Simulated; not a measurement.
# InNi2SbO6 (R3): which magnetic order lies lowest, part 3 of 3

Aim: compare the state of InNi2SbO6 (R3) with parallel moments with one other state at the same geometry.

DFT PBE+U (U_eff = 6.2 eV on Ni 3d), scalar-relativistic, plane waves, PAW. The steps go on from the part before.

## 5. Seeking zero pressure in the chosen order

File input.yaml:

```yaml
crystal:
  lattice:
    - [2.6551261691, 1.5329378085, 4.7523920186]
    - [-2.6551261691, 1.5329378085, 4.7523920186]
    - [0.0, -3.065875617, 4.7523920186]
  atoms:
    - { symbol: In, position: [0.2057009084, 0.2057009084, 0.2057009084] }
    - { symbol: Ni, position: [0.9975128483, 0.9975128483, 0.9975128483], spin: 1.87 }
    - { symbol: Ni, position: [0.4920442784, 0.4920442784, 0.4920442784], spin: -1.88 }
    - { symbol: Sb, position: [0.6960914646, 0.6960914646, 0.6960914646] }
    - { symbol: O, position: [0.7884711062, 0.0815151954, 0.4141762389] }
    - { symbol: O, position: [0.0815151954, 0.4141762389, 0.7884711062] }
    - { symbol: O, position: [0.4141762389, 0.7884711062, 0.0815151954] }
    - { symbol: O, position: [0.3042351468, 0.8847089373, 0.6119422054] }
    - { symbol: O, position: [0.8847089373, 0.6119422054, 0.3042351468] }
    - { symbol: O, position: [0.6119422054, 0.3042351468, 0.8847089373] }
basis:
  ecutwfc: 420
  ecutrho_ratio: 4
kpoints:
  mp_grid: { grid: [4, 4, 4] }
hamiltonian:
  xc: pbe
  hubbard: { sites: [{ species: Ni, l: d, u_eff: 6.2 }] }
scf:
  occupations: { method: gaussian, width: 0.05 }
  lower_state_search: "off"
output:
  forces: true
  stress: true
  eigenvalues: true
  populations: true
magnetization:
  spin_polarized: true
relax:
  f_tol: 0.01
  max_steps: 30
  cell: { stress_tol: 0.05 }
checkpoint:
  read: start.run
  write: ck
  compress: false
  write_wavefunctions: false
  write_every: 100000
```

start.run is the folder with the converged state of an earlier run on this cell.

Launch:

```
$ dft run input.yaml --threads 8 --pin off --max-ram 22528MiB --backend cpu --events-out ev --progress --plain --runs-dir out
```

Log:

```text
Warning: checkpoint.read: spin seed differs: saved 87bfd6c09cf1…, current ff1f009d6b97…; the loaded state replaces the seed-built initial guess (but the starting_ns of a DFT+U solve that opens without the state's occupation matrices), so the run may converge into the producing seed's basin, or, where the symmetry group that follows from this deck's starting moments and starting_ns does not hold the saved magnetisation, lose that magnetisation at its first build. Where atoms have moved since the state was saved, this difference can also decide whether moments are moved with them. A self-consistent run of this deck without the state starts from its starting moments and, under a DFT+U term, its starting_ns
Warning: RAYON_NUM_THREADS=8 ignored (pool sized by the plan → 8); use --threads N
In: projections on atomic orbitals take those of the free atom [Kr] 4d10 5s2 5p1, of charge +0.00 (hamiltonian.pseudopotentials.projection_atoms); the dataset's partial waves leave at most 3.8e-6 of an orbital's norm unspanned inside its sphere
Ni: projections on atomic orbitals take those of the free atom [Ne] 3s2 3p6 3d8 4s2, of charge +0.00 (hamiltonian.pseudopotentials.projection_atoms); the dataset's partial waves leave at most 1.6e-6 of an orbital's norm unspanned inside its sphere
Sb: projections on atomic orbitals take those of the free atom [Kr] 4d10 5s2 5p3, of charge +0.00 (hamiltonian.pseudopotentials.projection_atoms); the dataset's partial waves leave at most 3.6e-6 of an orbital's norm unspanned inside its sphere
O: projections on atomic orbitals take those of the free atom [He] 2s2 2p4, of charge +0.00 (hamiltonian.pseudopotentials.projection_atoms); the dataset's partial waves leave at most 1.9e-8 of an orbital's norm unspanned inside its sphere
Engine: dft, aarch64-unknown-linux-gnu
Pseudopotentials: kind: paw
Pseudopotential: In, paw, valence charge 13, recommended cutoff 420 eV (normal), In.paw
Pseudopotential: Ni, paw, valence charge 18, recommended cutoff 420 eV (normal), Ni.paw
Pseudopotential: Sb, paw, valence charge 15, recommended cutoff 420 eV (normal), Sb.paw
Pseudopotential: O, paw, valence charge 6, recommended cutoff 420 eV (normal), O.paw
Functional definition: PBE
  parameter kappa = 0.804
  parameter beta = 0.06672455060314922
  exchange = pbe_x(kappa = kappa, mu = beta*pi^2/3)
  correlation = pbe_c(beta = beta)
Crystal: 10 atoms, lattice volume = 116.057 Å³
Basis set: ecut = 420 eV, 2271 PW (Γ), exchange–correlation on 80×80×80 points (8 copies of the dense FFT grid, shifted against one another)
Bands: 63, of which v1, the nominal top of the filled ones, is band 50 counted from 1 (49 counted from 0)
Symmetry: 3 space group operations
Space group: R3 (ITA 146), of the structure as read, at distance tolerance 4.9e-5 Å
Magnetic group: BNS 146.10 (UNI 1240), of the structure as read, at distance tolerance 4.9e-5 Å
k-points: 14 of 64 (time reversal used)
Non-local potential: In, projectors of the file, l = 0: 2, l = 1: 2, l = 2: 2, l = 3: 2
Non-local potential: Ni, projectors of the file, l = 0: 3, l = 1: 2, l = 2: 3, l = 3: 1
Non-local potential: Sb, projectors of the file, l = 0: 2, l = 1: 2, l = 2: 2, l = 3: 2
Non-local potential: O, projectors of the file, l = 0: 2, l = 1: 2, l = 2: 1
PAW form: soft (Blöchl's): semilocal exchange-correlation on the pseudo side does not see the compensation charge
PAW one-centre angular grid: In, 590 points (default); XC on 64 Gauss nodes
PAW one-centre angular grid: Ni, 590 points (default); XC on 64 Gauss nodes
PAW one-centre angular grid: Sb, 590 points (default); XC on 64 Gauss nodes
PAW one-centre angular grid: O, 110 points (default); XC on 64 Gauss nodes
Initial density: read from a saved state, or passed on in memory by an earlier SCF of this step, an earlier step, the calling program or the single point that the run made first
Starting moments: Σ|m| = 3.75 μB on 2 of 10 sites; this step starts from the density that it was given
Initial wavefunctions: pseudopotential atomic-orbital guess
Functional: x = pbe(κ = 0.804, μ = 0.2195149727645171), c = pbe(β = 0.06672455060314922)
iter 1 solved again at ethr=5.70e-8 eV; its pass at ethr=3.10e-3 eV (dr2=5.70e-5 eV) is discarded
SCF iter   1: F=—  HF=-27160.636691 eV  |F-HF|=—  |Δ(HF+E_count)|=         —  Δρ=5.51e-6 (↑5.51e-6 ↓4.97e-6)  dr2=6.39e-8  dr2_m=5.82e-9  M=0.000 μB ∫|m|=3.824 μB  β_m=0.30  ethr=5.70e-8  ⟨swp⟩=3.5  Hψ=12039  notcnv=0
preconditioner: auto → Resta (q_TF=auto, 2.661 Å⁻¹)  ε∞=4.4  [insulator: Δε(μ)=1.516 eV  Ē_g=17.064 eV  σ=0.050 eV  W_gap=1.00  n_scr=34 (ndim 8)  ℏωp=31.6 eV  f_vac=0.038  D(μ)=0.00/eV (n_scr^D=0)  ε∞_Penn≈4.4]
spin=Collinear: Resta preconditioning applied to the charge; magnetization (m = ρ↑ − ρ↓) channel mixes plain (no charge-response kernel on spin).
SCF iter   2: F=-27160.636691 eV  HF=-27160.636691 eV  |F-HF|=1.04e-8  |Δ(HF+E_count)|=   1.15e-7  Δρ=3.02e-6 (↑3.02e-6 ↓2.54e-6)  dr2=1.64e-8  dr2_m=3.37e-9  M=0.000 μB ∫|m|=3.824 μB  ethr=6.39e-11  ⟨swp⟩=7.2  Hψ=7462  notcnv=0
SCF 1 converged in 2 iterations: F = -27160.636691 eV  dr2 = 1.64e-8
relax step   1: F+E_penalty+E_count = -27160.63669073 eV  Δ(F+E_penalty+E_count) = +0.000e0 eV  max|allowed force component| = 9.587e-2 eV/Å  Δτ_max = 0.0000 Å  P = -0.114 GPa  Ω = 116.057 Å³  (2 SCF iters, dr2 threshold 1.00e-7 eV, accepted)
[... 13 lines left out ...]
relax step   2: F+E_penalty+E_count = -27160.63794815 eV  Δ(F+E_penalty+E_count) = -1.257e-3 eV  max|allowed force component| = 5.751e-2 eV/Å  Δτ_max = 0.0055 Å  P = -0.090 GPa  Ω = 116.013 Å³  energy of the carried Pulay correction = +1.930e-4 eV  (6 SCF iters, dr2 threshold 5.74e-7 eV, accepted)
[... 13 lines left out ...]
relax step   3: F+E_penalty+E_count = -27160.63900941 eV  Δ(F+E_penalty+E_count) = -1.061e-3 eV  max|allowed force component| = 2.361e-2 eV/Å  Δτ_max = 0.0057 Å  P = +0.055 GPa  Ω = 115.906 Å³  energy of the carried Pulay correction = +6.554e-4 eV  (8 SCF iters, dr2 threshold 2.07e-7 eV, accepted)
[... 12 lines left out ...]
relax step   4: F+E_penalty+E_count = -27160.63884855 eV  Δ(F+E_penalty+E_count) = +1.609e-4 eV  max|allowed force component| = 2.234e-2 eV/Å  Δτ_max = 0.0016 Å  P = -0.023 GPa  Ω = 115.959 Å³  energy of the carried Pulay correction = +4.254e-4 eV  (7 SCF iters, dr2 threshold 3.48e-8 eV, accepted)
[... 10 lines left out ...]
relax step   5: F+E_penalty+E_count = -27160.63894568 eV  Δ(F+E_penalty+E_count) = -9.713e-5 eV  max|allowed force component| = 7.265e-3 eV/Å  Δτ_max = 0.0006 Å  P = +0.002 GPa  Ω = 115.942 Å³  energy of the carried Pulay correction = +5.020e-4 eV  (5 SCF iters, dr2 threshold 3.12e-8 eV, accepted)
[... 13 lines left out ...]
relax step   6: F+E_penalty+E_count = -27160.63843458 eV  Δ(F+E_penalty+E_count) = +5.111e-4 eV  max|allowed force component| = 7.281e-3 eV/Å  Δτ_max = 0.0000 Å  P = -0.004 GPa  Ω = 115.942 Å³  stress off target by 1.78e-2 GPa  SCF on the basis re-selected at this cell (its energy is not comparable with the rows above)  (9 SCF iters)
basis re-selected at this cell: Δ(F+E_penalty+E_count) = +5.111e-4 eV, ΔP = -0.006 GPa vs the last step (what re-selecting the basis moved, of the pressure what is left beyond the Pulay correction that the steps carried, after the strain that the cell walked since its last selection, with what the two solves' SCF thresholds leave and, on support functions, any second-order correction that the steps lacked; it is no measure of the basis error at this ecutwfc). This SCF's stress stands 1.78e-2 GPa from its target on what of the cell is left free (relax.cell.stress_tol is 5.00e-2 GPa) and its largest allowed force component is 7.28e-3 eV/Å (relax.f_tol is 1.00e-2 eV/Å): within both
SCF converged after 9 iterations
Magnetization: 0.0000 μB (50.0000 up, 50.0000 down)
Absolute magnetization: 3.8255 μB (∫|ρ↑−ρ↓|, with the PAW one-centre terms)
Spin contamination: 1.9847 ħ² per cell (⟨S²⟩ above its minimum at these occupations)
Per-site moments (μB) at R_I (Å): [(0.0009745671891434614, 0.8774491090674136), (1.6966580538457288, 0.8519580630695417), (-1.7059930344837717, 0.8622566233804798), (-0.0009860027239172997, 0.8273543559664421), (0.005724577825684592, 0.8273543559664425), (0.005724577825684648, 0.8273543559664421), (0.005724577825684885, 0.8273543559664425), (-0.0034630680556190963, 0.8505712822923341), (-0.0034630680556190356, 0.8505712822923338), (-0.0034630680556194107, 0.8505712822923341)]
Free energy (F): -27160.638435 eV
Harris-Foulkes:  -27160.638435 eV  (|F-HF|=3.64e-12)
Internal energy: -27160.638435 eV  (E = F + TS)
E sigma→0 (E₀):  -27160.638435 eV
Fermi energy:    10.127656 eV
--- Per-component energies (eV) ---
  E_band       = -1004.764502
  E_kinetic    = 2049.765712
  E_local      = -13160.520310  (includes V_loc(G=0)·N_el)
  E_nonlocal   = 2312.660328
  E_hartree    = 5447.618723
  E_xc         = -956.875765
  E_vxc        = -967.806795  (∫ρ·V_xc dr)
  E_hubbard    = 1.590950  (on-site DFT+U / exact-exchange correction)
  E_vhub       = -47.897951  (the Hubbard potential's part of the band-sum identity)
  E_paw        = -12954.898824  (= ΣΔE_a)
  E_vpaw       = -2086.218331  (= ΣTr[D̂ρ^β])
  E_aug_tail   = 0.015540  (compensation charges beyond the density's cutoff)
  E_ewald      = -9899.994789
  E_smearing   = -0.000000  (= −TS)
  E_closure    = -0.000000  (closes the sum)
  Σ components = -27160.638435   (vs F -27160.638435, Δ=0.00e0)
--- Forces (eV/Å), atoms counted from 1 ---
  atom   1  In     0.00000000    -0.00000000     0.00423953
  atom   2  Ni     0.00000000    -0.00000000    -0.00128496
  atom   3  Ni    -0.00000000     0.00000000    -0.00196864
  atom   4  Sb    -0.00000000     0.00000000     0.00728061
  atom   5  O      0.00046826    -0.00106952    -0.00194084
  atom   6  O     -0.00116036     0.00012923    -0.00194084
  atom   7  O      0.00069210     0.00094029    -0.00194084
  atom   8  O     -0.00086159    -0.00038287    -0.00081445
  atom   9  O      0.00009922     0.00093759    -0.00081445
  atom  10  O      0.00076237    -0.00055473    -0.00081445
  max |Σ_I F_I| component: 6.49e-7 eV/Å
--- Stress (GPa, compression-positive) ---
       -0.014939       0.000000       0.000000
       -0.000000      -0.014939      -0.000000
        0.000000      -0.000000       0.017817
  P = ⅓ Tr σ = -0.0040 GPa (-0.040 kbar)
--- Band table (eV; the first three rows and the last of 28) ---
  k-point 0 ↑: bands = ["-94.1489", "-92.1509", "-54.5508", "-54.5508", "-54.4439", "-52.5680", "-52.5680", "-52.5672", "-19.0938", "-19.0938", "-18.9677", "-18.9468", "-18.9468", "-9.2471", "-7.5277", "-7.4753", "-7.4753", "-7.1242", "-7.1242", "-3.0564", "-3.0431", "-3.0431", "-2.7590", "-2.7590", "0.7634", "3.4583", "3.4583", "3.8670", "3.8670", "4.3554", "4.8318", "5.1669", "5.2203", "5.2203", "5.7264", "5.7264", "6.1302", "6.5175", "6.9529", "6.9529", "6.9849", "7.8054", "7.8054", "8.3388", "8.3388", "8.7056", "8.7526", "8.7526", "9.2569", "9.2569", "10.8850", "13.5936", "13.5936", "14.8471", "16.4950", "17.6386", "17.6386", "17.7378", "19.1671", "19.3594", "20.2073", "20.2073", "20.8499"]
[... 3 lines left out ...]
Occupation matrices written to <dir>
--- Relaxed structure (5 steps of the walk, 5 accepted, 1 SCFs on fresh bases) ---
  F+E_penalty+E_count = -27160.63843458 eV   max|allowed force component| = 7.281e-3 eV/Å   (the final SCF, on the basis selected at the relaxed cell)
  cell:  # Å, volume = 115.9415 Å³
    - [2.6533556020443063, 1.531915571096082, 4.753980971281761]
    - [-2.6533556020443063, 1.531915571096082, 4.753980971281761]
    - [-1.9087743684502817e-21, -3.063831142192164, 4.753980971281761]
  atoms:
    - { symbol: In, position: [0.20581372365217207, 0.20581372365217207, 0.20581372365217207] }
    - { symbol: Ni, position: [0.9983014928872832, 0.9983014928872832, 0.9983014928872832] }
    - { symbol: Ni, position: [0.4927661966415036, 0.4927661966415036, 0.4927661966415036] }
    - { symbol: Sb, position: [0.6960487006995012, 0.6960487006995012, 0.6960487006995012] }
    - { symbol: O, position: [0.7878196223610733, 0.082039216906723, 0.41357359858576115] }
    - { symbol: O, position: [0.082039216906723, 0.41357359858576104, 0.7878196223610732] }
    - { symbol: O, position: [0.41357359858576115, 0.7878196223610733, 0.082039216906723] }
    - { symbol: O, position: [0.30331247486179885, 0.8837932531052526, 0.6129300499989296] }
    - { symbol: O, position: [0.8837932531052527, 0.6129300499989299, 0.30331247486179896] }
    - { symbol: O, position: [0.6129300499989296, 0.30331247486179885, 0.8837932531052526] }
--- Löwdin populations: 10 sites ---
  site symbol       q [e]    m [muB]
     0     In     11.9619     0.0021
     1     Ni     16.7157     1.7110
     2     Ni     16.7026    -1.7230
     3     Sb     12.8600    -0.0000
     4      O      6.8827     0.0031
     5      O      6.8827     0.0031
     6      O      6.8827     0.0031
     7      O      6.8728     0.0004
     8      O      6.8728     0.0004
     9      O      6.8728     0.0004
  spilling = 0.004935 (of n_electrons = 100.000000)
```

Wall time 17 s (8 threads of Arm Neoverse V2, shared host); peak memory 0.84 GiB.

The steps of the relaxation:

```tsv
step	energy from step 1 (meV/atom)	largest force component (eV/Å)	pressure (GPa)	volume (Å³/atom)
1	0.0	0.096	-0.11	11.606
2	-0.1	0.058	-0.09	11.601
3	-0.2	0.024	0.05	11.591
4	-0.2	0.022	-0.02	11.596
5	-0.2	0.007	0.00	11.594
6	-0.2	0.007	0.00	11.594
```

Step 1 is the start. Step 6 repeats the geometry before it on a plane-wave basis chosen anew for the final cell, which shifts the energy by +0.1 meV/atom. The run keeps the 3 symmetry operations that it found, so it can't reach a distortion that breaks them.

In short: volume 11.594 Å³/atom, pressure 0.00 GPa, mesh gap 1.51 eV, moments in the atoms' spheres Ni 1.70, -1.71 μB.

## 6. Results

The summary covers parts 1 to 3.

```
                  quantity                                    value
              orders tried                                        2
                    lowest  antiferromagnetic, in the cell as typed
      largest moment there                                  1.71 μB
             next above it              ferromagnetic, 3.5 meV/atom
volume in the chosen order                11.59 Å³/atom at 0.00 GPa
```

**Reading.** Of the orders that kept their pattern, the lowest is: antiferromagnetic, in the cell as typed. The next lies 3.5 meV/atom higher. Only these orders were tried, at zero temperature; the one found in experiment may not be among them. Open d and f shells can converge to several self-consistent states; these numbers belong to the ones reached here.
